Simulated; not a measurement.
# GeH₃ (doublet): one geometry, many settings at distance Ge1–H3 = 2.152 Å

What do other methods and options give for GeH₃ (doublet) at this geometry, and how long do they take?

The runs use an electronic-structure code, Gaussian basis; the settings change from run to run.

20 further runs of the same task are left out: 13 that didn't finish, 7 set aside as unsound or not needed. Runs told in other sessions of the task aren't counted.

## 1. The geometry

The geometry derives from a PBE0/def2-TZVP stationary point (not a proven minimum). One bond is set to the value named and the two fragments are kept rigid. No spin-orbit coupling is included. The filled d shell of Ge may be among the frozen orbitals whatever the setting's name suggests.

4 atoms, charge 0, spin multiplicity 2.

Atoms are counted from 1 here; the program's logs count them from 0.

Bond lengths: Ge1–H2 1.539 Å, Ge1–H4 1.539 Å. Angles: H2–Ge1–H4 111.2°.

Coordinates:

```xyz
4
charge 0, multiplicity 2
Ge    0.0040   -0.0067   -0.0212
H     1.4690    0.0102    0.4501
H    -1.0424    1.7567    0.6320
H    -0.7152   -1.2845    0.4464
```

## 2. CCSD(T) on ROHF/6-31G

in.yaml

```yaml
crystal:
  periodic: [false, false, false]
  atoms:
    - {symbol: Ge, position_ang: [0.004004, -0.006694, -0.021208]}
    - {symbol: H, position_ang: [1.468976, 0.010198, 0.450095]}
    - {symbol: H, position_ang: [-1.042370, 1.756696, 0.631984]}
    - {symbol: H, position_ang: [-0.715180, -1.284470, 0.446359]}
basis:
  gaussian: {orbitals: 6-31G, fitting: {mean_field: def2-universal-jkfit}}
magnetization: {spin_polarized: false, initial_magnetization: 1}
correlation: {method: ccsd_t, electrons: valence}
accuracy: high
```

Started as:

```sh
$ dft run in.yaml --threads 1 --pin off --events-out ev --progress --plain --max-ram 2393MiB
```

Log (excerpt; [...] marks lines left out):

```text
Functional definition: HF
  name "HF"
  cite "Fock, Z. Phys. 61, 126 (1930) doi:10.1007/BF01340294"
  parent pbe
[...]
320 factors; integrals over basis functions are off by at most 1.6e-1 eV
[...]
mean field -56508.63155645 eV, -2076.6539067734 hartree, gradient 4.1e-8 eV, S^2 0.750000; 0 other end points of the search recorded, 0 dependent functions left out
[...]
9 core orbitals not correlated: weight in the atoms' cores, before any rotation towards them, 1.000 or more for the frozen orbitals, at most 0.000 for the correlated occupied ones
reference -56508.63155645 eV, -2076.6539067734 hartree; 9, 8 occupied and 17, 18 virtual orbitals, 320 factors
second order -5.75961567 eV of doubles, -0.01257907 eV of singles
cycle   1  -5.77428155 eV  change   -2.0e-3 eV  update   7.4e-2
[...]
cycle  27  -6.14543473 eV  change   -1.5e-9 eV  update   1.9e-9
perturbative correction -0.08221240 eV, -0.0030212501 hartree
Total energy: -56514.85920358 eV, -2076.8827685842 hartree
```

It took 1.1 s on 1 thread of Arm Neoverse V2, shared host.

From the report: correlation -6.2276 eV; T1 0.012; largest double amplitude 0.13.

## 3. CASSCF(1,5)/6-31G

Changes to in.yaml since step 2:

```diff
@@ -8,5 +8,4 @@
 basis:
-  gaussian: {orbitals: 6-31G, fitting: {mean_field: def2-universal-jkfit}}
+  gaussian: {orbitals: 6-31G}
 magnetization: {spin_polarized: false, initial_magnetization: 1}
-correlation: {method: ccsd_t, electrons: valence}
-accuracy: high
+correlation: {active_space: {window: {electrons: 1, orbitals: 5}}}
```

The command is unchanged.

Log:

```text
Functional definition: HF
  name "HF"
  cite "Fock, Z. Phys. 61, 126 (1930) doi:10.1007/BF01340294"
  parent pbe
  exchange = exact_x
  correlation = 0
348 factors; integrals over basis functions are off by at most 5.1e-4 eV
mean field evaluation 1: about -56508.1691 eV, gradient 7.3e0 eV
mean field evaluation 2: about -56508.1987 eV, gradient 7.4e0 eV
mean field evaluation 4: about -56508.6249 eV, gradient 1.3e0 eV
mean field evaluation 8: about -56508.6330 eV, gradient 1.1e-3 eV
mean field -56508.63303746 eV, -2076.6539611996 hartree, gradient 3.9e-6 eV, S^2 0.750000; 0 other end points of the search recorded, 0 dependent functions left out
reference -56508.63303746 eV, -2076.6539611996 hartree; 18, 17 occupied and 17, 18 virtual orbitals, 348 factors
state -56508.63303746 eV, -2076.6539611996 hartree
Total energy: -56508.63303746 eV, -2076.6539611996 hartree
```

It took 0.51 s on 1 thread of Arm Neoverse V2, shared host.

From the report: 5 determinants; active occupations 1.00, 0.00, 0.00, 0.00, 0.00. With so small a space the active step adds no correlation: the energy is the mean field's.

## 4. BCCD on UHF/def2-mTZVP

Changes to in.yaml since step 3:

```diff
@@ -8,4 +8,5 @@
 basis:
-  gaussian: {orbitals: 6-31G}
-magnetization: {spin_polarized: false, initial_magnetization: 1}
-correlation: {active_space: {window: {electrons: 1, orbitals: 5}}}
+  gaussian: {orbitals: def2-mTZVP}
+magnetization: {spin_polarized: true, initial_magnetization: 1}
+correlation: {method: bccd, electrons: outside_noble_gas}
+accuracy: high
```

The command is unchanged.

Log (excerpt; [...] marks lines left out):

```text
Functional definition: HF
  name "HF"
  cite "Fock, Z. Phys. 61, 126 (1930) doi:10.1007/BF01340294"
  parent pbe
[...]
796 factors; integrals over basis functions are off by at most 4.4e-9 eV
[...]
mean field -56518.09804241 eV, -2077.0017937159 hartree, gradient 2.6e-8 eV, S^2 0.837721; 3 other end points of the search recorded, 0 dependent functions left out
14 core orbitals not correlated: weight in the atoms' cores, before any rotation towards them, 1.000 or more for the frozen orbitals, at most 0.000 for the correlated occupied ones
reference -56518.09804241 eV, -2077.0017937159 hartree; 4, 3 occupied and 27, 28 virtual orbitals, 796 factors
second order -2.00949678 eV of doubles, -0.00000000 eV of singles
cycle   1  -2.49419032 eV  change   -4.8e-1 eV  update   7.4e-2
[...]
cycle  29  -2.87194580 eV  change  -3.3e-11 eV  update  4.0e-10
Total energy: -56520.96998822 eV, -2077.1073357775 hartree
```

Run time: 2 s. Hardware: 1 thread of Arm Neoverse V2, shared host.

From the report: ⟨S²⟩ of the determinant 0.838 (pure doublet: 0.75); correlation -2.8719 eV; largest double amplitude 0.10.

## 5. BCCD on UHF/def2-TZVP

Changes to in.yaml since step 4:

```diff
@@ -8,5 +8,4 @@
 basis:
-  gaussian: {orbitals: def2-mTZVP}
+  gaussian: {orbitals: def2-TZVP}
 magnetization: {spin_polarized: true, initial_magnetization: 1}
 correlation: {method: bccd, electrons: outside_noble_gas}
-accuracy: high
```

The command is unchanged.

Log (excerpt; [...] marks lines left out):

```text
Functional definition: HF
  name "HF"
  cite "Fock, Z. Phys. 61, 126 (1930) doi:10.1007/BF01340294"
  parent pbe
[...]
475 factors; integrals over basis functions are off by at most 7.4e-4 eV
[...]
mean field -56518.34691009 eV, -2077.0109394343 hartree, gradient 4.7e-6 eV, S^2 0.833143; 3 other end points of the search recorded, 0 dependent functions left out
14 core orbitals not correlated: weight in the atoms' cores, before any rotation towards them, 1.000 or more for the frozen orbitals, at most 0.000 for the correlated occupied ones
reference -56518.34691009 eV, -2077.0109394343 hartree; 4, 3 occupied and 48, 49 virtual orbitals, 475 factors
second order -2.79606063 eV of doubles, -0.00000000 eV of singles
cycle   1  -3.34679534 eV  change   -5.5e-1 eV  update   7.2e-2
[...]
cycle  14  -3.68939635 eV  change   -3.7e-6 eV  update   3.5e-6
Total energy: -56522.03630644 eV, -2077.1465222493 hartree
```

It took 2.3 s on 1 thread of Arm Neoverse V2, shared host.

From the report: ⟨S²⟩ of the determinant 0.833 (pure doublet: 0.75); correlation -3.6894 eV; largest double amplitude 0.10.

## 6. MP2 on ROHF/6-31G

Changes to in.yaml since step 5:

```diff
@@ -8,4 +8,4 @@
 basis:
-  gaussian: {orbitals: def2-TZVP}
-magnetization: {spin_polarized: true, initial_magnetization: 1}
-correlation: {method: bccd, electrons: outside_noble_gas}
+  gaussian: {orbitals: 6-31G}
+magnetization: {spin_polarized: false, initial_magnetization: 1}
+correlation: {method: mp2, electrons: valence}
```

Same command.

Log:

```text
Functional definition: HF
  name "HF"
  cite "Fock, Z. Phys. 61, 126 (1930) doi:10.1007/BF01340294"
  parent pbe
  exchange = exact_x
  correlation = 0
348 factors; integrals over basis functions are off by at most 5.1e-4 eV
mean field evaluation 1: about -56508.1691 eV, gradient 7.3e0 eV
mean field evaluation 2: about -56508.1987 eV, gradient 7.4e0 eV
mean field evaluation 4: about -56508.6249 eV, gradient 1.3e0 eV
mean field evaluation 8: about -56508.6330 eV, gradient 1.1e-3 eV
mean field -56508.63303746 eV, -2076.6539611996 hartree, gradient 3.8e-6 eV, S^2 0.750000; 0 other end points of the search recorded, 0 dependent functions left out
mean field evaluation 16: about -56508.6511 eV, gradient 3.5e-1 eV
mean field evaluation 32: about -56508.6633 eV, gradient 3.3e-3 eV
9 core orbitals not correlated: weight in the atoms' cores, before any rotation towards them, 1.000 or more for the frozen orbitals, at most 0.000 for the correlated occupied ones
reference -56508.63303746 eV, -2076.6539611996 hartree; 9, 8 occupied and 17, 18 virtual orbitals, 348 factors
second order -5.76275346 eV of doubles, -0.01258187 eV of singles
Total energy: -56514.40837279 eV, -2076.8662008582 hartree
```

Run time: 0.45 s. Hardware: 1 thread of Arm Neoverse V2, shared host.

## 7. BCCD(T) on ROHF/6-31G

Changes to in.yaml since step 6:

```diff
@@ -10,2 +10,3 @@
 magnetization: {spin_polarized: false, initial_magnetization: 1}
-correlation: {method: mp2, electrons: valence}
+correlation: {method: bccd_t, electrons: outside_noble_gas}
+accuracy: high
```

The command is unchanged.

Log (excerpt; [...] marks lines left out):

```text
Functional definition: HF
  name "HF"
  cite "Fock, Z. Phys. 61, 126 (1930) doi:10.1007/BF01340294"
  parent pbe
[...]
589 factors; integrals over basis functions are off by at most 3.6e-9 eV
[...]
mean field -56508.63328126 eV, -2076.6539701589 hartree, gradient 8.5e-8 eV, S^2 0.750000; 0 other end points of the search recorded, 0 dependent functions left out
[...]
14 core orbitals not correlated: weight in the atoms' cores, before any rotation towards them, 0.999 or more for the frozen orbitals, at most 0.001 for the correlated occupied ones
reference -56508.63328126 eV, -2076.6539701589 hartree; 4, 3 occupied and 17, 18 virtual orbitals, 589 factors
second order -1.51079054 eV of doubles, -0.01145530 eV of singles
cycle   1  -1.96234243 eV  change   -4.4e-1 eV  update   7.0e-2
[...]
cycle  27  -2.24823722 eV  change  -4.3e-10 eV  update  4.6e-10
perturbative correction -0.04128210 eV, -0.0015170893 hartree
Total energy: -56510.92280058 eV, -2076.7381084422 hartree
```

Run time: 1.2 s. Hardware: 1 thread of Arm Neoverse V2, shared host.

From the report: correlation -2.2895 eV; largest double amplitude 0.13.

## 8. MP2 on UHF/6-31G

Changes to in.yaml since step 7:

```diff
@@ -9,4 +9,4 @@
   gaussian: {orbitals: 6-31G}
-magnetization: {spin_polarized: false, initial_magnetization: 1}
-correlation: {method: bccd_t, electrons: outside_noble_gas}
-accuracy: high
+magnetization: {spin_polarized: true, initial_magnetization: 1}
+correlation: {method: mp2, electrons: outside_noble_gas}
+scf: {lower_state_search: light}
```

Launched as before.

Log:

```text
Functional definition: HF
  name "HF"
  cite "Fock, Z. Phys. 61, 126 (1930) doi:10.1007/BF01340294"
  parent pbe
  exchange = exact_x
  correlation = 0
348 factors; integrals over basis functions are off by at most 5.1e-4 eV
mean field evaluation 1: about -56508.1780 eV, gradient 5.7e0 eV
mean field evaluation 2: about -56508.2081 eV, gradient 5.8e0 eV
mean field evaluation 4: about -56508.6380 eV, gradient 1.2e0 eV
mean field evaluation 8: about -56508.6562 eV, gradient 1.1e-1 eV
mean field evaluation 16: about -56508.6626 eV, gradient 4.3e-2 eV
mean field evaluation 32: about -56506.5590 eV, gradient 8.2e0 eV
mean field -56508.66329606 eV, -2076.6550731824 hartree, gradient 4.5e-6 eV, S^2 0.811289; 2 other end points of the search recorded, 0 dependent functions left out
14 core orbitals not correlated: weight in the atoms' cores, before any rotation towards them, 0.998 or more for the frozen orbitals, at most 0.001 for the correlated occupied ones
reference -56508.66329606 eV, -2076.6550731824 hartree; 4, 3 occupied and 17, 18 virtual orbitals, 348 factors
second order -1.42974349 eV of doubles, -0.00000000 eV of singles
Total energy: -56510.09303955 eV, -2076.7076152866 hartree
```

Run time: 0.42 s. Hardware: 1 thread of Arm Neoverse V2, shared host.

From the report: ⟨S²⟩ of the determinant 0.811 (pure doublet: 0.75).

## 9. MRCISD+Q(1,7)/cc-pVDZ

Changes to in.yaml since step 8:

```diff
@@ -8,5 +8,5 @@
 basis:
-  gaussian: {orbitals: 6-31G}
-magnetization: {spin_polarized: true, initial_magnetization: 1}
-correlation: {method: mp2, electrons: outside_noble_gas}
+  gaussian: {orbitals: cc-pVDZ}
+magnetization: {spin_polarized: false, initial_magnetization: 1}
+correlation: {method: fic_mrcisd_q, electrons: outside_noble_gas, active_space: {window: {electrons: 1, orbitals: 7}}}
 scf: {lower_state_search: light}
```

Launched as before.

Log (excerpt; [...] marks lines left out):

```text
Functional definition: HF
  name "HF"
  cite "Fock, Z. Phys. 61, 126 (1930) doi:10.1007/BF01340294"
  parent pbe
[...]
455 factors; integrals over basis functions are off by at most 1.4e-3 eV
[...]
mean field -56517.34364608 eV, -2076.9740701622 hartree, gradient 3.2e-6 eV, S^2 0.750000; 0 other end points of the search recorded, 0 dependent functions left out
reference -56517.34364608 eV, -2076.9740701622 hartree; 18, 17 occupied and 24, 25 virtual orbitals, 455 factors
state -56517.34364608 eV, -2076.9740701622 hartree
contracted CI cycle   1: correlation 0.00000000 eV, 0.0000000000 hartree, residual 1.26e1 eV
contracted CI cycle   2: correlation -3.07120740 eV, -0.1128647901 hartree, residual 2.23e0 eV
contracted CI cycle   3: correlation -3.22058064 eV, -0.1183541556 hartree, residual 7.47e-1 eV
contracted CI cycle   4: correlation -3.23600106 eV, -0.1189208454 hartree, residual 2.56e-1 eV
contracted CI cycle   5: correlation -3.23737518 eV, -0.1189713434 hartree, residual 7.44e-2 eV
contracted CI cycle   6: correlation -3.23750092 eV, -0.1189759645 hartree, residual 2.46e-2 eV
contracted CI cycle   7: correlation -3.23751617 eV, -0.1189765250 hartree, residual 9.52e-3 eV
contracted CI cycle   8: correlation -3.23751890 eV, -0.1189766251 hartree, residual 4.19e-3 eV
contracted CI cycle   9: correlation -3.23751939 eV, -0.1189766430 hartree, residual 1.54e-3 eV
contracted CI cycle  10: correlation -3.23751944 eV, -0.1189766449 hartree, residual 5.20e-4 eV
state -56517.34364608 eV, -2076.9740701622 hartree; corrected -56520.87957109 eV, -2077.1040130093 hartree
WARN: 6 active orbitals are nearly empty or full. The corrections depend on them more than the energy does, and are more stable in an active space without them
Total energy: -56520.87957109 eV, -2077.1040130093 hartree
```

Wall time 1.9 s (1 thread of Arm Neoverse V2, shared host).

From the report: 5 determinants; active occupations 1.00, 0.00, 0.00, 0.00, 0.00, 0.00, 0.00. The report marks this result as in doubt.

## 10. BCCD(T)/6-31G

in.yaml

```yaml
crystal:
  periodic: [false, false, false]
  atoms:
    - {symbol: Ge, position_ang: [0.004004, -0.006694, -0.021208]}
    - {symbol: H, position_ang: [1.468976, 0.010198, 0.450095]}
    - {symbol: H, position_ang: [-1.042370, 1.756696, 0.631984]}
    - {symbol: H, position_ang: [-0.715180, -1.284470, 0.446359]}
basis:
  gaussian: {orbitals: 6-31G}
magnetization: {spin_polarized: true, initial_magnetization: 1}
hamiltonian: {xc: {name: r2SCAN}}
correlation: {method: bccd_t, electrons: all}
accuracy: high
```

Same command.

Log (excerpt; [...] marks lines left out):

```text
Functional definition: r2SCAN
  name "r2SCAN"
  cite "Furness, Kaplan, Ning, Perdew & Sun, J. Phys. Chem. Lett. 11, 8208 (2020) doi:10.1021/acs.jpclett.0c02405"
  cite "Furness, Kaplan, Ning, Perdew & Sun, J. Phys. Chem. Lett. 11, 9248 (2020) doi:10.1021/acs.jpclett.0c03077"
  parent r2scan
[...]
589 factors; integrals over basis functions are off by at most 3.6e-9 eV
[...]
mean field -56553.75641772 eV, -2078.3122148382 hartree, gradient 8.1e-9 eV, S^2 0.751058; 0 other end points of the search recorded, 0 dependent functions left out
reference -56508.37036030 eV, -2076.6443079918 hartree; 18, 17 occupied and 17, 18 virtual orbitals, 589 factors
second order -7.37649802 eV of doubles, -0.24316396 eV of singles
cycle   1  -7.17110516 eV  change    4.4e-1 eV  update   7.2e-2
[...]
cycle  29  -7.59020031 eV  change   -2.8e-9 eV  update   1.7e-9
perturbative correction -0.13011024 eV, -0.0047814630 hartree
Total energy: -56516.09067084 eV, -2076.9280241714 hartree
```

Wall time 11 s (1 thread of Arm Neoverse V2, shared host).

From the report: ⟨S²⟩ of the determinant 0.751 (pure doublet: 0.75); correlation -7.7203 eV; largest double amplitude 0.13.

## 11. The runs in one table

Where basis and cores are those of an earlier FCI/6-31G run (-56510.9410 eV), and the records show the same count of frozen orbitals and kind of state, the miss against it is given; a blank cell means that this couldn't be shown. † marks a result that the program doubts.

| level | correlated | functions | energy (eV) | from FCI (meV) | time |
| --- | --- | --- | --- | --- | --- |
| CCSD(T) on ROHF/6-31G | valence | 35 | -56514.8592 |  | 1.1 s |
| CASSCF(1,5)/6-31G |  | 35 | -56508.6330 | 2308.0 | 0.51 s |
| BCCD on UHF/def2-mTZVP | outside noble gas | 45 | -56520.9700 |  | 2 s |
| BCCD on UHF/def2-TZVP | outside noble gas | 66 | -56522.0363 |  | 2.3 s |
| MP2 on ROHF/6-31G | valence | 35 | -56514.4084 |  | 0.45 s |
| BCCD(T) on ROHF/6-31G | outside noble gas | 35 | -56510.9228 | 18.2 | 1.2 s |
| MP2 on UHF/6-31G | outside noble gas | 35 | -56510.0930 | 848.0 | 0.42 s |
| MRCISD+Q(1,7)/cc-pVDZ † | outside noble gas | 42 | -56520.8796 |  | 1.9 s |
| BCCD(T)/6-31G (on r2SCAN orbitals) | all | 35 | -56516.0907 |  | 11 s |

## 12. Results

```
quantity                                     value
    runs                                         9
quickest                  MP2 on UHF/6-31G, 0.42 s
 slowest  BCCD(T)/6-31G (on r2SCAN orbitals), 11 s
```

Total energies in different bases, with other cores or another treatment of relativity can't be set against each other. «valence» and «outside noble gas» are the program's key words; the logs give how many orbitals each freezes, and for Ga to Kr the 3d shell needn't follow the word's plain sense. BCCD(T)/6-31G (on r2SCAN orbitals) took 25 times as long as MP2 on UHF/6-31G; the jobs differ in more than the method. Among the correlated runs with a miss given, it spans +18 to +848 meV. Hartree-Fock, CASSCF and CASCI lack dynamic correlation by design.
